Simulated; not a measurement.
# Molecular dynamics of LiAg2F4

The input (input.yaml):

```yaml
crystal:
  lattice:
    - [0.0, 5.276618, 6.335368]
    - [3.237305, 0.0, 6.335368]
    - [3.237305, 5.276618, 0.0]
  atoms:
    - { symbol: Li, position: [0.25, 0.25, 0.25] }
    - { symbol: Li, position: [0.0, 0.0, 0.0] }
    - { symbol: Ag, position: [0.906386, 0.593614, 0.906386] }
    - { symbol: Ag, position: [0.593614, 0.906386, 0.593614] }
    - { symbol: Ag, position: [0.656386, 0.343614, 0.656386] }
    - { symbol: Ag, position: [0.343614, 0.656386, 0.343614] }
    - { symbol: F, position: [0.265108, 0.389886, 0.462612] }
    - { symbol: F, position: [0.389886, 0.265108, 0.882394] }
    - { symbol: F, position: [0.787388, 0.367606, 0.984892] }
    - { symbol: F, position: [0.367606, 0.787388, 0.860114] }
    - { symbol: F, position: [0.882394, 0.462612, 0.389886] }
    - { symbol: F, position: [0.462612, 0.882394, 0.265108] }
    - { symbol: F, position: [0.860114, 0.984892, 0.367606] }
    - { symbol: F, position: [0.984892, 0.860114, 0.787388] }
basis:
  ecutwfc: 420.0
kpoints:
  mp_grid: { grid: [2, 2, 2] }
hamiltonian:
  xc: lda
scf:
  occupations: { method: fermi_dirac, width: 0.002 }
  lower_state_search: "off"
  max_iter: 82
md:
  timestep: 1
  n_steps: 90
  ensemble: nvt_langevin
  temperature: 500.0
  initial_velocities: maxwell_boltzmann
  seed: 194358
  friction: 0.05
```

Launched with:

```bash
$ dft run input.yaml --threads 1 --pin off --max-ram 3072MiB --backend cpu --events-out ev --progress --plain --runs-dir out
```

It starts from an unrelaxed structure (largest force component 0.50 eV/Å).

Output, in part (step lines):

```
md step     0: t =     0.00 fs  T =   464.3 K  F+E_penalty+E_count = -36583.47019651 eV  E_kin = 0.840190 eV  (12 SCF iters)
md step     1: t =     1.00 fs  T =   498.4 K  F+E_penalty+E_count = -36583.47103552 eV  E_kin = 0.901863 eV  (10 SCF iters)
md step     2: t =     2.00 fs  T =   486.1 K  F+E_penalty+E_count = -36583.46976883 eV  E_kin = 0.879603 eV  (10 SCF iters)
md step     3: t =     3.00 fs  T =   536.2 K  F+E_penalty+E_count = -36583.46745421 eV  E_kin = 0.970269 eV  (10 SCF iters)
md step     4: t =     4.00 fs  T =   452.3 K  F+E_penalty+E_count = -36583.46508901 eV  E_kin = 0.818549 eV  (10 SCF iters)
md step     5: t =     5.00 fs  T =   412.9 K  F+E_penalty+E_count = -36583.46417693 eV  E_kin = 0.747249 eV  (10 SCF iters)
md step     6: t =     6.00 fs  T =   429.6 K  F+E_penalty+E_count = -36583.46476951 eV  E_kin = 0.777406 eV  (7 SCF iters)
md step     7: t =     7.00 fs  T =   485.6 K  F+E_penalty+E_count = -36583.46624661 eV  E_kin = 0.878802 eV  (8 SCF iters)
[... lines left out ...]
md step    89: t =    89.00 fs  T =   438.0 K  F+E_penalty+E_count = -36583.39441706 eV  E_kin = 0.792577 eV  (7 SCF iters)
md step    90: t =    90.00 fs  T =   375.6 K  F+E_penalty+E_count = -36583.38352506 eV  E_kin = 0.679662 eV  (9 SCF iters)
```

The steps, from the saved trajectory:

| time (fs) | T (K) | potential energy less start (eV) |
| --- | --- | --- |
| 0.0 | 464 | 0.000 |
| 3.0 | 536 | 0.003 |
| 6.0 | 430 | 0.005 |
| 9.0 | 399 | -0.002 |
| 12.0 | 473 | -0.021 |
| 15.0 | 612 | -0.031 |
| 18.0 | 479 | -0.010 |
| 21.0 | 456 | 0.022 |
| 24.0 | 405 | 0.057 |
| 27.0 | 399 | 0.090 |
| 30.0 | 454 | 0.117 |
| 33.0 | 478 | 0.137 |
| 36.0 | 476 | 0.124 |
| 39.0 | 398 | 0.088 |
| 42.0 | 435 | 0.054 |
| 45.0 | 443 | 0.029 |
| 48.0 | 396 | 0.000 |
| 51.0 | 389 | -0.024 |
| 54.0 | 463 | -0.036 |
| 57.0 | 471 | -0.034 |
| 60.0 | 523 | -0.013 |
| 63.0 | 589 | 0.017 |
| 66.0 | 520 | 0.058 |
| 69.0 | 418 | 0.080 |
| 72.0 | 349 | 0.091 |
| 75.0 | 325 | 0.084 |
| 78.0 | 272 | 0.074 |
| 81.0 | 341 | 0.057 |
| 84.0 | 470 | 0.049 |
| 87.0 | 492 | 0.061 |
| 90.0 | 376 | 0.087 |

All steps were run. The mean temperature of the second half is 12 % below the set value. A run of 0.09 ps of so small a system gives no equilibrium averages. The smearing is very narrow for this mesh. Limits of this set-up: coarse k mesh.

Mean squared displacements from the first frame to the last, about the centre of mass: Li 0.14 Å², Ag 0.04 Å², F 0.08 Å².

Last frame:

```xyz
14
Lattice="0.0000 5.2766 6.3354 3.2373 0.0000 6.3354 3.2373 5.2766 0.0000" Properties=species:S:1:pos:R:3
Li 1.797 2.600 3.472
Li 0.064 -0.169 -0.324
Ag 4.800 9.542 9.453
Ag 5.040 6.283 9.579
Ag 3.188 6.719 6.456
Ag 3.141 3.788 6.273
F 2.801 3.869 4.189
F 3.591 7.016 4.365
F 4.226 9.435 7.319
F 5.023 6.415 7.454
F 2.644 6.620 8.590
F 3.240 3.718 8.349
F 4.478 6.470 11.666
F 5.105 9.608 11.538
```

The run took 8.3 min on 1 thread of Intel(R) Xeon(R) Platinum 8259CL CPU @ 2.50GHz (Skylake/Cascade Lake) (shared host), peak memory 0.65 GiB.
